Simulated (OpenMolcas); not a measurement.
# Ir⁺: CASSCF and CASPT2 terms and fine-structure levels

Which level of Ir⁺ lies lowest, and where do the others fall? The reference wave functions come first, then spin-orbit coupling, then second-order correlation under several settings.

Program: OpenMolcas 26.06. Level of theory: state-averaged CASSCF and CASPT2, spin-orbit coupling by RASSI with atomic mean-field integrals. These are calculated values, not measurements, unless marked.

## (1) The system

| Item | Value |
| --- | --- |
| Species | Ir⁺ (iridium, Z = 77, 76 electrons) |
| Basis | ANO-RCC-VDZP [7s6p4d2f], 59 functions |
| Scalar Hamiltonian | DKH2, point nucleus |
| Inactive shells | 1s 2s 2p 3s 3p 3d 4s 4p 4d 4f 5s 5p |
| Active space | 8 electrons in 6 orbitals (5d 6s) |
| Some configurations of this space | 5d⁶ 6s², 5d⁷ 6s, 5d⁸ |
| Orbitals | optimised for the highest spin of each parity, averaged over the low roots |

The outer shells:

5d6 6s2
```
5d [↑↓][↑ ][↑ ][↑ ][↑ ]
6s [↑↓]
```

5d7 6s
```
5d [↑↓][↑↓][↑ ][↑ ][↑ ]
6s [↑ ]
```

5d8
```
5d [↑↓][↑↓][↑↓][↑ ][↑ ]
```

Each step is its own input file, run in one work folder so that later steps find the files of earlier ones. Labels, J, g values, rates, χT and fits are worked out afterwards by a script from the matrices that RASSI stores.

## (2) Basis and integrals

a.inp

```
&GATEWAY
Coord
1

Ir 0.0 0.0 0.0
Basis=ANO-RCC-VDZP
Group=XYZ
NoMove
AngMom=0.0 0.0 0.0
AMFI
&SEWARD
```

The run is started by

```console
$ OMP_NUM_THREADS=1 MOLCAS_MEM=2252 MOLCAS_PROJECT=a pymolcas a.inp > a.log
```

The log of the run:

```text
Basis set label: IR.ANO-RCC...7S6P4D2F.

      Electronic valence basis set:
      ------------------
      Associated Effective Charge  77.000000 au
      Associated Actual Charge     77.000000 au
      Nuclear Model: Point charge

      Shell  nPrim  nBasis  Cartesian Spherical Contaminant
         s      24       7        X
         p      21       6        X
         d      15       4                 X
         f      11       2                 X
                  Relativistic Douglas-Kroll-Hess integrals:
                    - DKH order of Hamiltonian: 2
                    - DKH order of Properties : 0
                  Atomic mean-field integrals
```

## (3) Reference wave functions, quintets of even parity, 10 roots

a.inp

```
&RASSCF
FileOrb=start.orb
Symmetry=1
Spin=5
nActEl=8 0 0
Inactive=15 19
Ras2=6 0
CIRoot=10 10 1
SDav=15
CIMx=300
Iter=120 100
PrWF=0.3
OrbListing=Nothing
MaxOrb=0
Atom
>>> COPY $Project.JobIph JOB001
```

start.orb holds the contracted functions of the basis, ordered by shell, or the orbitals of the step before.

The log of the run (excerpt; [...] marks lines left out):

```text
[...]
      Number of active orbitals                  6
[...]
      Spin quantum number                      2.0
[...]
      Active orbitals                            6   0
[...]
      Number of CSFs                            15
      Number of root(s) required                10
[...]
      Convergence after  7 iterations
[...]
      Natural orbitals and occupation numbers for root  1
      sym 1:   1.000000   1.042047   1.957953   1.957953   1.042047   1.000000
      Natural orbitals and occupation numbers for root  2
      sym 1:   1.749753   1.749753   1.000000   1.250247   1.250247   1.000000
      Natural orbitals and occupation numbers for root  3
      sym 1:   1.329243   1.329243   1.000000   1.670757   1.670757   1.000000
::    RASSCF root number  1 Total energy: -17810.38469572
::    RASSCF root number  2 Total energy: -17810.38469572
::    RASSCF root number  3 Total energy: -17810.38469572
[...]
::    RASSCF root number  7 Total energy: -17810.38469572
::    RASSCF root number  8 Total energy: -17810.33020553
::    RASSCF root number  9 Total energy: -17810.33020553
::    RASSCF root number 10 Total energy: -17810.33020553
```

## (4) CASSCF: triplets of even parity, 105 roots

a.inp

```
&RASSCF
FileOrb=start.orb
Symmetry=1
Spin=3
nActEl=8 0 0
Inactive=15 19
Ras2=6 0
CIRoot=105 105 1
SDav=105
CIMx=300
Iter=120 100
PrWF=0.3
OrbListing=Nothing
MaxOrb=0
Atom
CIOnly
>>> COPY $Project.JobIph JOB002
```

The log of the run (excerpt; [...] marks lines left out):

```text
[...]
      Number of active orbitals                  6
[...]
      Spin quantum number                      1.0
[...]
      Active orbitals                            6   0
[...]
      Number of CSFs                           105
      Number of root(s) required               105
[...]
      Natural orbitals and occupation numbers for root  1
      sym 1:   1.104909   1.867563   1.869622   1.945076   1.104154   0.108676
      Natural orbitals and occupation numbers for root  2
      sym 1:   1.905008   1.070415   1.942912   1.902272   1.069753   0.109641
      Natural orbitals and occupation numbers for root  3
      sym 1:   1.138678   1.833317   1.943970   1.140150   1.836109   0.107776
::    RASSCF root number  1 Total energy: -17810.34962058
::    RASSCF root number  2 Total energy: -17810.34962058
::    RASSCF root number  3 Total energy: -17810.34962058
[...]
::    RASSCF root number 27 Total energy: -17810.29171411
::    RASSCF root number 28 Total energy: -17810.29171411
::    RASSCF root number 29 Total energy: -17810.29171411
::    RASSCF root number 30 Total energy: -17810.29171411
```

CIOnly: the orbitals of an earlier block are kept, and only the CI is solved.

## (5) Reference wave functions, singlets of even parity, 105 roots

a.inp: that of step 4 with these lines changed.

```diff
@@ -3,3 +3,3 @@
 Symmetry=1
-Spin=3
+Spin=1
 nActEl=8 0 0
@@ -16,2 +16,2 @@
 CIOnly
->>> COPY $Project.JobIph JOB002
+>>> COPY $Project.JobIph JOB003
```

The log of the run (excerpt; [...] marks lines left out):

```text
[...]
      Number of active orbitals                  6
[...]
      Spin quantum number                      0.0
[...]
      Active orbitals                            6   0
[...]
      Number of CSFs                           105
      Number of root(s) required               105
[...]
      Natural orbitals and occupation numbers for root  1
      sym 1:   1.562692   1.783702   1.425147   1.544754   1.430531   0.253174
      Natural orbitals and occupation numbers for root  2
      sym 1:   1.424554   1.779791   1.572581   1.420546   1.548914   0.253615
      Natural orbitals and occupation numbers for root  3
      sym 1:   1.446670   1.524891   1.512166   1.796767   1.467993   0.251514
::    RASSCF root number  1 Total energy: -17810.32415600
::    RASSCF root number  2 Total energy: -17810.32415600
::    RASSCF root number  3 Total energy: -17810.32415600
[...]
::    RASSCF root number 27 Total energy: -17810.25246438
::    RASSCF root number 28 Total energy: -17810.25246438
::    RASSCF root number 29 Total energy: -17810.24235091
::    RASSCF root number 30 Total energy: -17810.24235091
```

CIOnly: the orbitals of an earlier block are kept, and only the CI is solved.

## (6) RASSI: spin-orbit coupling between the states

a.inp

```
&RASSI
NrOfJobIphs=3 10 26 14
1 2 3 4 5 6 7 8 9 10
1 2 3 4 5 6 7 8 9 10 11 12 13 14 15 16 17 18 19 20 21 22 23 24 25 26
1 2 3 4 5 6 7 8 9 10 11 12 13 14
IphNames
JOB001
JOB002
JOB003
EJob
SpinOrbit
DIPRint=1.0
SOCoupling=1000.0
Subsets=2
MEES
Property=10
'ANGMOM' 1 'ANGMOM' 2 'ANGMOM' 3 'MLTPL  1' 1 'MLTPL  1' 2 'MLTPL  1' 3
'AMFI' 1 'AMFI' 2 'AMFI' 3 'MLTPL  2' 6
SOProperty=3
'ANGMOM' 1 'ANGMOM' 2 'ANGMOM' 3
```

The log of the run (excerpt; [...] marks lines left out):

```text
[...]
Eigenvalues of complex Hamiltonian:
   -----------------------------------
  (Shifted by EMIN (a.u.) =     -17810.3846957209)
 SO State       Relative EMIN(au)   Rel lowest level(eV)    D:o, cm**(-1)     J-value
     1            -0.0348900644        0.0000000000              0.0000         4.3
     2            -0.0348900644        0.0000000000              0.0000         3.9
     3            -0.0348900644        0.0000000000              0.0000         4.7
     4            -0.0348900644        0.0000000000              0.0000         4.5
     5            -0.0348900644        0.0000000000              0.0000         3.9
     6            -0.0348900644        0.0000000000              0.0000         3.7
     7            -0.0348900644        0.0000000000              0.0000         4.1
     8            -0.0348900644        0.0000000000              0.0000         3.8
     9            -0.0348900644        0.0000000000              0.0000         4.7
    10            -0.0348900644        0.0000000000              0.0000         3.8
    11            -0.0348900644        0.0000000000              0.0000         2.1
[...]
```

Time for these steps: 23 s (1 thread, shared host).

Spin-free terms, from the roots grouped by L:

```
configuration  term  E (cm⁻¹)
       5d⁷ 6s    ⁵F       0.0
          5d⁸    ³F      7698
       5d⁷ 6s    ³P      9112
       5d⁷ 6s    ⁵P     11959
          5d⁸    ¹D     13287
       5d⁷ 6s    ³F     15085
       5d⁷ 6s    ³G     16137
```

Levels with spin-orbit coupling, from the RASSI matrices grouped by J:

```csv
Configuration,Term,J,E (cm⁻¹),g,Leading %,Second
5d⁷ 6s,⁵F,5,0.0,1.386,92,8 ³G
5d⁷ 6s,⁵F,4,5282,1.329,90,5 ³G
5d⁸,³F,4,9363,1.241,95,3 ¹G
5d⁷ 6s,³P,2,9373,1.412,63,21 ¹D
5d⁷ 6s,⁵F,3,9994,1.237,95,3 ³F
5d⁷ 6s,⁵F,2,13380,1.001,98,
5d⁷ 6s,⁵F,1,15522,-0.002,100,
```

The table of levels holds 7 of 22 computed; the rest, higher up, is left out.

## (7) CASPT2: IPEA 0.5, imaginary shift 0.5 (closed shells correlated: 5s 5p)

a.inp

```
>>> COPY JOB001 $Project.JobIph
&CASPT2
Multistate=10 1 2 3 4 5 6 7 8 9 10
NoMult
Frozen=14 16
IPEA=0.5
Imaginary=0.5
MaxIter=60
WThr=0.0 0.3 0.05
PrWF=0.5
NoMix
>>> COPY JOB002 $Project.JobIph
&CASPT2
Multistate=26 1 2 3 4 5 6 7 8 9 10 11 12 13 14 15 16 17 18 19 20 21 22
23 24 25 26
NoMult
Frozen=14 16
IPEA=0.5
Imaginary=0.5
MaxIter=60
WThr=0.0 0.3 0.05
PrWF=0.5
NoMix
>>> COPY JOB003 $Project.JobIph
&CASPT2
Multistate=14 1 2 3 4 5 6 7 8 9 10 11 12 13 14
NoMult
Frozen=14 16
IPEA=0.5
Imaginary=0.5
MaxIter=60
WThr=0.0 0.3 0.05
PrWF=0.5
NoMix
```

The log of the run:

```text
Orbital specifications:
      -----------------------

      Symmetry species                           1   2
                                                ag  au
      Frozen orbitals                           14  16
      Inactive orbitals                          1   3
      Active orbitals                            6   0
      Secondary orbitals                         6  13
      Deleted orbitals                           0   0
      Number of basis functions                 27  32
Type of calculation                        SS-CASPT2
      Fock operator                              state-specific
      IPEA shift                                 0.50
      Real shift                                 0.00
      Imaginary shift                            0.50
      The input orbitals will be transformed to quasi-canonical
Reference energy:      -17810.3846957209
      E2 (Non-variational):      -0.2812716676
      Shift correction:          -0.0049257291
      E2 (Variational):          -0.2861973967
      Total energy:          -17810.6708931177
      Residual norm:              0.0000000649
      Reference weight:           0.93616
      Contributions to the CASPT2 correlation energy
      Active & Virtual Only:         -0.1325406792
      One Inactive Excited:          -0.1089320867
      Two Inactive Excited:          -0.0397989017
Reference energy:      -17810.3846957209
      E2 (Non-variational):      -0.2809991828
      Shift correction:          -0.0049472903
      E2 (Variational):          -0.2859464731
      Total energy:          -17810.6706421940
      Residual norm:              0.0000000493
      Reference weight:           0.93618
      Contributions to the CASPT2 correlation energy
      Active & Virtual Only:         -0.1326156104
      One Inactive Excited:          -0.1084899147
      Two Inactive Excited:          -0.0398936577
::    CASPT2 Root  1     Total energy: -17810.67089312
::    CASPT2 Root  2     Total energy: -17810.67064219
::    CASPT2 Root  3     Total energy: -17810.67069581
::    CASPT2 Root  4     Total energy: -17810.67068275
::    CASPT2 Root  5     Total energy: -17810.67070386
::    CASPT2 Root  6     Total energy: -17810.67084797
::    CASPT2 Root  7     Total energy: -17810.67067766
::    CASPT2 Root  8     Total energy: -17810.62229501
::    CASPT2 Root  9     Total energy: -17810.62229494
::    CASPT2 Root 10     Total energy: -17810.62229497
Orbital specifications:
      -----------------------

      Symmetry species                           1   2
                                                ag  au
      Frozen orbitals                           14  16
      Inactive orbitals                          1   3
      Active orbitals                            6   0
      Secondary orbitals                         6  13
      Deleted orbitals                           0   0
      Number of basis functions                 27  32
Type of calculation                        SS-CASPT2
      Fock operator                              state-specific
      IPEA shift                                 0.50
      Real shift                                 0.00
      Imaginary shift                            0.50
      The input orbitals will be transformed to quasi-canonical
Reference energy:      -17810.3496205753
      E2 (Non-variational):      -0.3004721737
      Shift correction:          -0.0068827367
      E2 (Variational):          -0.3073549104
      Total energy:          -17810.6569754857
      Residual norm:              0.0000001361
      Reference weight:           0.92863
      Contributions to the CASPT2 correlation energy
      Active & Virtual Only:         -0.1598338330
      One Inactive Excited:          -0.1048927982
      Two Inactive Excited:          -0.0357455425
Reference energy:      -17810.3496205753
      E2 (Non-variational):      -0.3006014193
      Shift correction:          -0.0068771057
      E2 (Variational):          -0.3074785250
      Total energy:          -17810.6570991003
      Residual norm:              0.0000001333
      Reference weight:           0.92859
      Contributions to the CASPT2 correlation energy
      Active & Virtual Only:         -0.1598729158
      One Inactive Excited:          -0.1049945920
      Two Inactive Excited:          -0.0357339115
::    CASPT2 Root  1     Total energy: -17810.65697549
::    CASPT2 Root  2     Total energy: -17810.65709910
::    CASPT2 Root  3     Total energy: -17810.65684106
::    CASPT2 Root  4     Total energy: -17810.65707970
::    CASPT2 Root  5     Total energy: -17810.65675369
::    CASPT2 Root  6     Total energy: -17810.65695262
::    CASPT2 Root  7     Total energy: -17810.65673004
::    CASPT2 Root  8     Total energy: -17810.64587440
::    CASPT2 Root  9     Total energy: -17810.64587228
::    CASPT2 Root 10     Total energy: -17810.64587585
::    CASPT2 Root 11     Total energy: -17810.61355986
::    CASPT2 Root 12     Total energy: -17810.61384919
::    CASPT2 Root 13     Total energy: -17810.61388469
::    CASPT2 Root 14     Total energy: -17810.61400086
::    CASPT2 Root 15     Total energy: -17810.61396105
::    CASPT2 Root 16     Total energy: -17810.61376039
::    CASPT2 Root 17     Total energy: -17810.61389496
::    CASPT2 Root 18     Total energy: -17810.60182949
::    CASPT2 Root 19     Total energy: -17810.60182941
::    CASPT2 Root 20     Total energy: -17810.60176551
::    CASPT2 Root 21     Total energy: -17810.60176405
::    CASPT2 Root 22     Total energy: -17810.60163666
::    CASPT2 Root 23     Total energy: -17810.60192216
::    CASPT2 Root 24     Total energy: -17810.60188570
::    CASPT2 Root 25     Total energy: -17810.60163366
::    CASPT2 Root 26     Total energy: -17810.60173555
Orbital specifications:
      -----------------------

      Symmetry species                           1   2
                                                ag  au
      Frozen orbitals                           14  16
      Inactive orbitals                          1   3
      Active orbitals                            6   0
      Secondary orbitals                         6  13
      Deleted orbitals                           0   0
      Number of basis functions                 27  32
Type of calculation                        SS-CASPT2
      Fock operator                              state-specific
      IPEA shift                                 0.50
      Real shift                                 0.00
      Imaginary shift                            0.50
      The input orbitals will be transformed to quasi-canonical
Reference energy:      -17810.3241560020
      E2 (Non-variational):      -0.3027575046
      Shift correction:          -0.0068335652
      E2 (Variational):          -0.3095910698
      Total energy:          -17810.6337470718
      Residual norm:              0.0000009625
      Reference weight:           0.92777
      Contributions to the CASPT2 correlation energy
      Active & Virtual Only:         -0.1575512541
      One Inactive Excited:          -0.1044743990
      Two Inactive Excited:          -0.0407318515
Reference energy:      -17810.3241560020
      E2 (Non-variational):      -0.3027575884
      Shift correction:          -0.0068366497
      E2 (Variational):          -0.3095942382
      Total energy:          -17810.6337502402
      Residual norm:              0.0000009620
      Reference weight:           0.92776
      Contributions to the CASPT2 correlation energy
      Active & Virtual Only:         -0.1575612285
      One Inactive Excited:          -0.1044698071
      Two Inactive Excited:          -0.0407265529
::    CASPT2 Root  1     Total energy: -17810.63374707
::    CASPT2 Root  2     Total energy: -17810.63375024
::    CASPT2 Root  3     Total energy: -17810.63374300
::    CASPT2 Root  4     Total energy: -17810.63376429
::    CASPT2 Root  5     Total energy: -17810.63374242
::    CASPT2 Root  6     Total energy: -17810.60967895
::    CASPT2 Root  7     Total energy: -17810.61110648
::    CASPT2 Root  8     Total energy: -17810.60959020
::    CASPT2 Root  9     Total energy: -17810.60974198
::    CASPT2 Root 10     Total energy: -17810.61068092
::    CASPT2 Root 11     Total energy: -17810.61111121
::    CASPT2 Root 12     Total energy: -17810.61014176
::    CASPT2 Root 13     Total energy: -17810.61107788
::    CASPT2 Root 14     Total energy: -17810.61062066
```

This run: 5.6 s of run time, 1 thread, shared host.

SS-CASPT2: lowest energy less the reference's lowest, -0.2860 hartree; reference weights 0.928 to 0.936.

Fine-structure levels, from the RASSI matrix with the averaged CASPT2 term energies on its diagonal:

| Configuration | Term | J | E (cm⁻¹) | g | Leading % |
| --- | --- | --- | --- | --- | --- |
| 5d⁷ 6s | ⁵F | 5 | 0.0 | 1.384 | 92 |
| 5d⁸ | ³F | 4 | 4830 | 1.243 | 89 |
| 5d⁷ 6s | ⁵F | 4 | 5140 | 1.322 | 82 |
| 5d⁷ 6s | ³P | 2 | 5660 | 1.351 | 59 |
| 5d⁷ 6s | ⁵F | 3 | 9950 | 1.232 | 93 |
| 5d⁸ | ³F | 3 | 12550 | 1.083 | 98 |
| 5d⁷ 6s | ⁵F | 2 | 13100 | 1.032 | 56 |
| 5d⁷ 6s | ³P | 1 | 13440 | 1.691 | 81 |
| 5d⁷ 6s | ³F | 4 | 13960 | 1.215 | 67 |
| 5d⁷ 6s | ⁵F | 2 | 14010 | 1.040 | 42 |
| 5d⁷ 6s | ⁵F | 1 | 15600 | -0.002 | 100 |

Transitions at SS-CASPT2 energies (vacuum wavelengths; branching counts decays inside the model space alone):

| upper | lower | type | λ (nm) | A (s-1) | branching % |
| --- | --- | --- | --- | --- | --- |
| 5d⁷ 6s ³F₄ | 5d⁷ 6s ⁵F₅ | M1 | 716.1 | 8.59e+00 | 87.5 |
| 5d⁷ 6s ⁵F₁ | 5d⁷ 6s ³P₂ | M1 | 1006 | 7.95e-02 | 6.5 |
| 5d⁷ 6s ³F₄ | 5d⁸ ³F₄ | M1 | 1094 | 3.53e-01 | 3.6 |
| 5d⁷ 6s ³F₄ | 5d⁷ 6s ⁵F₄ | M1 | 1133 | 6.76e-01 | 6.9 |
| 5d⁷ 6s ⁵F₂ | 5d⁷ 6s ³P₂ | M1 | 1199 | 4.32e+00 | 65.2 |
| 5d⁷ 6s ³P₁ | 5d⁷ 6s ³P₂ | M1 | 1286 | 7.90e+00 | 100.0 |
| 5d⁸ ³F₃ | 5d⁸ ³F₄ | M1 | 1294 | 1.17e+01 | 96.8 |
| 5d⁷ 6s ⁵F₂ | 5d⁷ 6s ³P₂ | M1 | 1345 | 2.68e+00 | 59.6 |
| 5d⁸ ³F₃ | 5d⁷ 6s ³P₂ | M1 | 1451 | 2.86e-01 | 2.4 |
| 5d⁷ 6s ⁵F₄ | 5d⁷ 6s ⁵F₅ | M1 | 1945 | 4.53e+00 | 100.0 |
| 5d⁷ 6s ⁵F₃ | 5d⁸ ³F₄ | M1 | 1952 | 2.45e-01 | 3.3 |
| 5d⁸ ³F₄ | 5d⁷ 6s ⁵F₅ | M1 | 2072 | 2.16e-01 | 100.0 |
| 5d⁷ 6s ⁵F₃ | 5d⁷ 6s ⁵F₄ | M1 | 2080 | 7.11e+00 | 96.5 |
| 5d⁷ 6s ⁵F₂ | 5d⁷ 6s ⁵F₃ | M1 | 2463 | 2.27e+00 | 34.2 |
| 5d⁷ 6s ⁵F₂ | 5d⁷ 6s ⁵F₃ | M1 | 3175 | 1.82e+00 | 40.4 |
| 5d⁷ 6s ⁵F₁ | 5d⁷ 6s ⁵F₂ | M1 | 3996 | 9.59e-01 | 78.3 |
| 5d⁷ 6s ⁵F₁ | 5d⁷ 6s ⁵F₂ | M1 | 6277 | 1.86e-01 | 15.2 |

(Continued in part 2 of 3.)

Time and hardware: 4 timed runs behind this took 5.6 to 23 s of wall time each, on one thread (processor not recorded).
